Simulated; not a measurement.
**GaLi (singlet): correlated methods under varied settings at distance Ga1–Li2 = 2.289 Å**

What do other methods and options give for GaLi (singlet) at this geometry, and how long do they take?

Program: an electronic-structure code, Gaussian basis. Level of theory: the settings change from run to run. These are calculated values, not measurements.

42 further runs of the same task are left out: 18 for a known fault of the program, 2 for a mislabelled method, 15 that didn't finish, 7 set aside as unsound or not needed.

**1. The system**

The geometry derives from a PBE0/def2-TZVP stationary point (not a proven minimum). One bond is set to the value named and the two fragments are kept rigid. No spin-orbit coupling is included. The filled d shell of Ga may be among the frozen orbitals whatever the setting's name suggests; the logs give the count.

2 atoms, charge 0, spin multiplicity 1.

Atoms are counted from 1 here; the program's logs count them from 0.

Bond lengths: Ga1–Li2 2.289 Å.

**2. CISD/cc-pVTZ**

Input file in.yaml:

```yaml
crystal:
  periodic: [false, false, false]
  atoms:
    - {symbol: Ga, position_ang: [0.000000, 0.000000, 0.000000]}
    - {symbol: Li, position_ang: [0.000000, 0.000000, 2.289000]}
basis:
  gaussian: {orbitals: cc-pVTZ}
correlation: {active_space: {ras: {orbitals: [8, 0, 56], electrons: 16, max_holes: 2, max_particles: 2}, fixed_orbitals: true}}
scf: {lower_state_search: off}
output: {forces: true}
```

Started as:

```sh
> dft run in.yaml --threads 1 --pin off --events-out ev --progress --plain --max-ram 2393MiB
```

Output:

```text
Functional definition: HF
  name "HF"
  cite "Fock, Z. Phys. 61, 126 (1930) doi:10.1007/BF01340294"
  parent pbe
  exchange = exact_x
  correlation = 0
these checks for a lower state are left out or cut short: starts, cluster_reference, orbital_swaps, neighbouring_geometries, increment
458 factors; integrals over basis functions are off by at most 1.0e-3 eV
mean field evaluation 1: about -52535.6775 eV, gradient 5.1e0 eV
mean field evaluation 2: about -52535.6811 eV, gradient 5.1e0 eV
mean field evaluation 4: about -52536.2542 eV, gradient 1.5e0 eV
mean field evaluation 8: about -52536.2920 eV, gradient 1.3e-1 eV
mean field evaluation 16: about -52536.2926 eV, gradient 1.3e-6 eV
mean field -52536.29258264 eV, -1930.6731420340 hartree, gradient 1.3e-6 eV, S^2 0.000000; 0 other end points of the search recorded, 0 dependent functions left out
reference -52536.29258264 eV, -1930.6731420340 hartree; 17, 17 occupied and 56, 56 virtual orbitals, 458 factors
state -52540.52301485 eV, -1930.8286075503 hartree
the calculation of the forces begins
Total energy: -52540.52301485 eV, -1930.8286075503 hartree
Atom 0 at     0.000000     0.000000     0.000000 Å, force     0.000000     0.000000    -2.325100 eV/Å
Atom 1 at     0.000000     0.000000     2.289000 Å, force    -0.000000    -0.000000     2.325100 eV/Å
Dipole moment:     0.000000    -0.000000     0.762360 e Å
Checks for a lower state left out: starts, cluster_reference, orbital_swaps, neighbouring_geometries, increment
```

Wall time 8 s (1 thread of Arm Neoverse V2, shared host); peak memory 0.53 GiB.

From the report: 74,417 determinants.

**3. CCSD(T) on RHF/6-31G***

Input file in.yaml:

```yaml
crystal:
  periodic: [false, false, false]
  atoms:
    - {symbol: Ga, position_ang: [0.000000, 0.000000, 0.000000]}
    - {symbol: Li, position_ang: [0.000000, 0.000000, 2.289000]}
basis:
  gaussian: {orbitals: "6-31G*"}
magnetization: {spin_polarized: false}
correlation: {method: ccsd_t, electrons: all}
scf: {omitted_lower_state_checks: [cluster_reference]}
output: {forces: true}
```

Launched as before.

Output, cut to the lines that bear on the results:

```text
Functional definition: HF
  name "HF"
  cite "Fock, Z. Phys. 61, 126 (1930) doi:10.1007/BF01340294"
  parent pbe
[...]
452 factors; integrals over basis functions are off by at most 8.6e-4 eV
[...]
mean field -52527.59908859 eV, -1930.3536620202 hartree, gradient 3.5e-6 eV, S^2 0.000000; 9 other end points of the search recorded, 0 dependent functions left out; unrestricted orbitals would lower it
reference -52527.59908859 eV, -1930.3536620202 hartree; 17, 17 occupied and 33, 33 virtual orbitals, 452 factors
second order -8.15770663 eV of doubles, -0.00000000 eV of singles
cycle   1  -7.36062185 eV  change    8.0e-1 eV  update   1.0e-1
[...]
cycle  16  -7.92182071 eV  change    2.0e-6 eV  update   7.3e-7
perturbative correction -0.22218681 eV, -0.0081652146 hartree
[...]
Total energy: -52535.74309610 eV, -1930.6529487761 hartree
Atom 0 at     0.000000     0.000000     0.000000 Å, force    -0.000000     0.000000    -2.358040 eV/Å
Atom 1 at     0.000000     0.000000     2.289000 Å, force     0.000000    -0.000000     2.358040 eV/Å
Dipole moment:     0.000000    -0.000000     0.465415 e Å
Checks for a lower state left out: cluster_reference
```

It took 10 s on 1 thread of Arm Neoverse V2, shared host.

From the report: correlation -8.1440 eV; T1 0.012; largest double amplitude 0.15.

**4. BCCD on RHF/def2-mTZVP**

Input file in.yaml:

```yaml
crystal:
  periodic: [false, false, false]
  atoms:
    - {symbol: Ga, position_ang: [0.000000, 0.000000, 0.000000]}
    - {symbol: Li, position_ang: [0.000000, 0.000000, 2.289000]}
basis:
  gaussian: {orbitals: def2-mTZVP}
magnetization: {spin_polarized: false}
correlation: {method: bccd, electrons: outside_noble_gas}
scf: {lower_state_search: off}
```

Launched as before.

Output, cut to the lines that bear on the results:

```text
Functional definition: HF
  name "HF"
  cite "Fock, Z. Phys. 61, 126 (1930) doi:10.1007/BF01340294"
  parent pbe
[...]
430 factors; integrals over basis functions are off by at most 1.3e-4 eV
[...]
mean field -52535.17858186 eV, -1930.6322032604 hartree, gradient 5.9e-7 eV, S^2 0.000000; 0 other end points of the search recorded, 0 dependent functions left out
15 core orbitals not correlated: weight in the atoms' cores, before any rotation towards them, 1.000 or more for the frozen orbitals, at most 0.000 for the correlated occupied ones
reference -52535.17858186 eV, -1930.6322032604 hartree; 2, 2 occupied and 27, 27 virtual orbitals, 430 factors
second order -1.38608832 eV of doubles, -0.00000000 eV of singles
cycle   1  -1.74712787 eV  change   -3.6e-1 eV  update   8.1e-2
[...]
cycle  12  -2.02136958 eV  change   -3.4e-7 eV  update   3.3e-6
Total energy: -52537.19995145 eV, -1930.7064872225 hartree
Checks for a lower state left out: stability, starts, cluster_reference, orbital_swaps, neighbouring_geometries, increment
```

Wall time 0.36 s (1 thread of Arm Neoverse V2, shared host).

From the report: correlation -2.0214 eV; largest double amplitude 0.17.

**5. HF/pcseg-2**

Input file in.yaml:

```yaml
crystal:
  periodic: [false, false, false]
  atoms:
    - {symbol: Ga, position_ang: [0.000000, 0.000000, 0.000000]}
    - {symbol: Li, position_ang: [0.000000, 0.000000, 2.289000]}
basis:
  gaussian: {orbitals: pcseg-2}
magnetization: {spin_polarized: false}
hamiltonian: {xc: hf}
output: {orbitals: {seedname: orbitals}}
```

Launched as before.

Output:

```text
Functional definition: HF
  name "HF"
  cite "Fock, Z. Phys. 61, 126 (1930) doi:10.1007/BF01340294"
  parent pbe
  exchange = exact_x
  correlation = 0
452 factors; integrals over basis functions are off by at most 1.6e-3 eV
mean field evaluation 1: about -52534.8624 eV, gradient 4.8e0 eV
mean field evaluation 2: about -52534.8690 eV, gradient 4.8e0 eV
mean field evaluation 4: about -52535.4062 eV, gradient 1.5e0 eV
mean field evaluation 8: about -52535.4425 eV, gradient 1.4e-1 eV
mean field evaluation 16: about -52534.7054 eV, gradient 4.8e0 eV
mean field evaluation 32: about -52534.4342 eV, gradient 2.8e-2 eV
mean field evaluation 64: about -52534.8624 eV, gradient 4.8e0 eV
mean field -52535.44309602 eV, -1930.6419239763 hartree, gradient 2.6e-5 eV, S^2 0.000000; 0 other end points of the search recorded, 0 dependent functions left out
reference -52535.44309602 eV, -1930.6419239763 hartree; 17, 17 occupied and 41, 41 virtual orbitals, 452 factors
Total energy: -52535.44309602 eV, -1930.6419239763 hartree
```

Wall time 0.6 s (1 thread of Arm Neoverse V2, shared host).

**6. CASSCF(2,4)/6-31G***

Input file in.yaml:

```yaml
crystal:
  periodic: [false, false, false]
  atoms:
    - {symbol: Ga, position_ang: [0.000000, 0.000000, 0.000000]}
    - {symbol: Li, position_ang: [0.000000, 0.000000, 2.289000]}
basis:
  gaussian: {orbitals: "6-31G*"}
correlation: {active_space: {window: {electrons: 2, orbitals: 4}}}
```

Same command.

Output:

```text
Functional definition: HF
  name "HF"
  cite "Fock, Z. Phys. 61, 126 (1930) doi:10.1007/BF01340294"
  parent pbe
  exchange = exact_x
  correlation = 0
452 factors; integrals over basis functions are off by at most 8.6e-4 eV
mean field evaluation 1: about -52527.0459 eV, gradient 4.8e0 eV
mean field evaluation 2: about -52527.0575 eV, gradient 4.8e0 eV
mean field evaluation 4: about -52527.5711 eV, gradient 1.6e0 eV
mean field evaluation 8: about -52527.5987 eV, gradient 1.3e-1 eV
mean field evaluation 16: about -52525.3260 eV, gradient 9.4e0 eV
mean field evaluation 32: about -52527.5960 eV, gradient 4.7e-1 eV
mean field evaluation 64: about -52526.5359 eV, gradient 1.9e-3 eV
mean field -52527.59908859 eV, -1930.3536620202 hartree, gradient 3.5e-6 eV, S^2 0.000000; 9 other end points of the search recorded, 0 dependent functions left out
reference -52527.59908859 eV, -1930.3536620202 hartree; 17, 17 occupied and 33, 33 virtual orbitals, 452 factors
state -52528.37955293 eV, -1930.3823435555 hartree
Total energy: -52528.37955293 eV, -1930.3823435555 hartree
```

It took 2.5 s on 1 thread of Arm Neoverse V2, shared host.

From the report: 16 determinants; active occupations 1.89, 0.05, 0.05, 0.01.

**7. MP2 on RHF/def2-TZVP**

Input file in.yaml:

```yaml
crystal:
  periodic: [false, false, false]
  atoms:
    - {symbol: Ga, position_ang: [0.000000, 0.000000, 0.000000]}
    - {symbol: Li, position_ang: [0.000000, 0.000000, 2.289000]}
basis:
  gaussian: {orbitals: def2-TZVP}
magnetization: {spin_polarized: false}
hamiltonian: {pseudopotentials: {relativity: scalar}}
correlation: {method: mp2, electrons: outside_noble_gas}
```

The command is unchanged.

Output, cut to the lines that bear on the results:

```text
Functional definition: HF
  name "HF"
  cite "Fock, Z. Phys. 61, 126 (1930) doi:10.1007/BF01340294"
  parent pbe
[...]
470 factors; integrals over basis functions are off by at most 7.6e-4 eV
[...]
mean field -52945.59009383 eV, -1945.7145481385 hartree, gradient 1.3e-6 eV, S^2 0.000000; 9 other end points of the search recorded, 0 dependent functions left out; unrestricted orbitals would lower it
15 core orbitals not correlated: weight in the atoms' cores, before any rotation towards them, 1.000 or more for the frozen orbitals, at most 0.000 for the correlated occupied ones
reference -52945.59009383 eV, -1945.7145481385 hartree; 2, 2 occupied and 45, 45 virtual orbitals, 470 factors
second order -1.57475867 eV of doubles, -0.00000000 eV of singles
Total energy: -52947.16485251 eV, -1945.7724194523 hartree
Relativity: scalar
```

It took 1.1 s on 1 thread of Arm Neoverse V2, shared host.

**8. CCSDT on RHF/def2-TZVP**

in.yaml: that of step 7 with these lines changed.

```diff
@@ -8,3 +8,3 @@
 magnetization: {spin_polarized: false}
-hamiltonian: {pseudopotentials: {relativity: scalar}}
-correlation: {method: mp2, electrons: outside_noble_gas}
+correlation: {method: ccsdt, electrons: outside_noble_gas}
+output: {forces: true}
```

Launched as before.

Output, cut to the lines that bear on the results:

```text
Functional definition: HF
  name "HF"
  cite "Fock, Z. Phys. 61, 126 (1930) doi:10.1007/BF01340294"
  parent pbe
[...]
751 factors; integrals over basis functions are off by at most 2.7e-7 eV
[...]
mean field -52535.22738766 eV, -1930.6339968403 hartree, gradient 2.5e-6 eV, S^2 0.000000; 9 other end points of the search recorded, 0 dependent functions left out; unrestricted orbitals would lower it
determinant -52535.22738766 eV, -1930.6339968403 hartree, with singles and doubles -52537.43903907 eV, -1930.7152735305 hartree
determinant -52534.15631357 eV, -1930.5946355936 hartree, with singles and doubles -52536.60227235 eV, -1930.6845229209 hartree
15 core orbitals not correlated: weight in the atoms' cores, before any rotation towards them, 1.000 or more for the frozen orbitals, at most 0.000 for the correlated occupied ones
reference -52535.22738766 eV, -1930.6339968403 hartree; 2, 2 occupied and 45, 45 virtual orbitals, 751 factors
second order -1.57929545 eV of doubles, -0.00000000 eV of singles
cycle   1  -1.91763190 eV  change   -3.4e-1 eV  update   8.1e-2
[...]
cycle  17  -2.26758770 eV  change   -1.9e-7 eV  update   3.2e-7
[...]
Total energy: -52537.49497536 eV, -1930.7173291512 hartree
Atom 0 at     0.000000     0.000000     0.000000 Å, force     0.000000    -0.000000    -2.283611 eV/Å
Atom 1 at     0.000000     0.000000     2.289000 Å, force    -0.000000     0.000000     2.283611 eV/Å
Dipole moment:     0.000000    -0.000000     0.592808 e Å
```

Wall time 12 s (1 thread of Arm Neoverse V2, shared host).

From the report: correlation -2.2676 eV; T1 0.022; largest double amplitude 0.21.

**9. CASSCF(4,8)/6-31G***

Input file in.yaml:

```yaml
crystal:
  periodic: [false, false, false]
  atoms:
    - {symbol: Ga, position_ang: [0.000000, 0.000000, 0.000000]}
    - {symbol: Li, position_ang: [0.000000, 0.000000, 2.289000]}
basis:
  gaussian: {orbitals: "6-31G*", fitting: {mean_field: def2-universal-jkfit}}
correlation: {active_space: {window: {electrons: 4, orbitals: 8}, states: [{multiplicity: 1, weights: [1, 1, 1, 1]}, {multiplicity: 3, weights: [1]}]}}
```

The command is unchanged.

Output, cut to the lines that bear on the results:

```text
Functional definition: HF
  name "HF"
  cite "Fock, Z. Phys. 61, 126 (1930) doi:10.1007/BF01340294"
  parent pbe
[...]
317 factors; integrals over basis functions are off by at most 2.9e-1 eV
[...]
mean field -52527.59479994 eV, -1930.3535044153 hartree, gradient 1.9e-6 eV, S^2 0.000000; 7 other end points of the search recorded, 0 dependent functions left out
reference -52527.59479994 eV, -1930.3535044153 hartree; 17, 17 occupied and 33, 33 virtual orbitals, 317 factors
state -52529.10555575 eV, -1930.4090236673 hartree
state -52528.19854467 eV, -1930.3756916248 hartree
state -52528.12844609 eV, -1930.3731155495 hartree
state -52527.68671951 eV, -1930.3568823970 hartree
state -52529.09158171 eV, -1930.4085101306 hartree
Total energy: -52528.44216954 eV, -1930.3846446738 hartree
```

Wall time 6.5 s (1 thread of Arm Neoverse V2, shared host).

From the report: 784 determinants; active occupations (of the averaged states) 1.93, 0.95, 0.62, 0.42, 0.03, 0.02, 0.02, 0.01.

**10. CCSD(T) on RHF/aug-cc-pVTZ**

Input file in.yaml:

```yaml
crystal:
  periodic: [false, false, false]
  atoms:
    - {symbol: Ga, position_ang: [0.000000, 0.000000, 0.000000]}
    - {symbol: Li, position_ang: [0.000000, 0.000000, 2.289000]}
basis:
  gaussian: {orbitals: aug-cc-pVTZ, fitting: {mean_field: def2-universal-jkfit}}
magnetization: {spin_polarized: false}
hamiltonian: {pseudopotentials: {relativity: none}}
correlation: {method: ccsd_t, electrons: outside_noble_gas}
output: {forces: true}
```

The command is unchanged.

Output, cut to the lines that bear on the results:

```text
Functional definition: HF
  name "HF"
  cite "Fock, Z. Phys. 61, 126 (1930) doi:10.1007/BF01340294"
  parent pbe
[...]
317 factors; integrals over basis functions are off by at most 3.5e-1 eV
[...]
mean field -52536.30309576 eV, -1930.6735283838 hartree, gradient 8.4e-7 eV, S^2 0.000000; 8 other end points of the search recorded, 0 dependent functions left out; unrestricted orbitals would lower it
determinant -52536.30309576 eV, -1930.6735283838 hartree, with singles and doubles -52538.59327925 eV, -1930.7576910747 hartree
determinant -52535.31355121 eV, -1930.6371632923 hartree, with singles and doubles -52537.80657543 eV, -1930.7287802427 hartree
15 core orbitals not correlated: weight in the atoms' cores, before any rotation towards them, 1.000 or more for the frozen orbitals, at most 0.000 for the correlated occupied ones
reference -52536.30309576 eV, -1930.6735283838 hartree; 2, 2 occupied and 88, 88 virtual orbitals, 317 factors
second order -1.65029980 eV of doubles, -0.00000000 eV of singles
cycle   1  -2.21418775 eV  change   -3.9e-2 eV  update   3.7e-2
[...]
cycle  19  -2.24856664 eV  change    5.4e-7 eV  update   4.8e-7
perturbative correction -0.08316699 eV, -0.0030563306 hartree
[...]
Total energy: -52538.63482939 eV, -1930.7592180143 hartree
Atom 0 at     0.000000     0.000000     0.000000 Å, force    -0.000000     0.000000    -2.327214 eV/Å
Atom 1 at     0.000000     0.000000     2.289000 Å, force     0.000000    -0.000000     2.327214 eV/Å
Dipole moment:    -0.000000     0.000000     0.646311 e Å
```

Run time: 7.5 s. Hardware: 1 thread of Arm Neoverse V2, shared host; peak memory 0.3 GiB.

From the report: correlation -2.3317 eV; T1 0.019; largest double amplitude 0.09.

**11. The runs in one table**

| level | correlated | functions | energy (eV) | time |
| --- | --- | --- | --- | --- |
| CISD/cc-pVTZ | valence | 73 | -52540.5230 | 8 s |
| CCSD(T) on RHF/6-31G* | all | 50 | -52535.7431 | 10 s |
| BCCD on RHF/def2-mTZVP | outside noble gas | 44 | -52537.2000 | 0.36 s |
| HF/pcseg-2 |  | 58 | -52535.4431 | 0.6 s |
| CASSCF(2,4)/6-31G* |  | 50 | -52528.3796 | 2.5 s |
| MP2 on RHF/def2-TZVP (relativity set) | outside noble gas | 62 | -52947.1649 | 1.1 s |
| CCSDT on RHF/def2-TZVP | outside noble gas | 62 | -52537.4950 | 12 s |
| CASSCF(4,8)/6-31G* (mean of several states) |  | 50 | -52528.4422 | 6.5 s |
| CCSD(T) on RHF/aug-cc-pVTZ | outside noble gas | 105 | -52538.6348 | 7.5 s |

**12. Outcome**

| quantity | value |
| --- | --- |
| runs | 9 |
| quickest | BCCD on RHF/def2-mTZVP, 0.36 s |
| slowest | CCSDT on RHF/def2-TZVP, 12 s |

What this shows: Total energies in different bases, with other cores or another treatment of relativity can't be set against each other. CCSDT on RHF/def2-TZVP took 33 times as long as BCCD on RHF/def2-mTZVP; the jobs differ in more than the method.
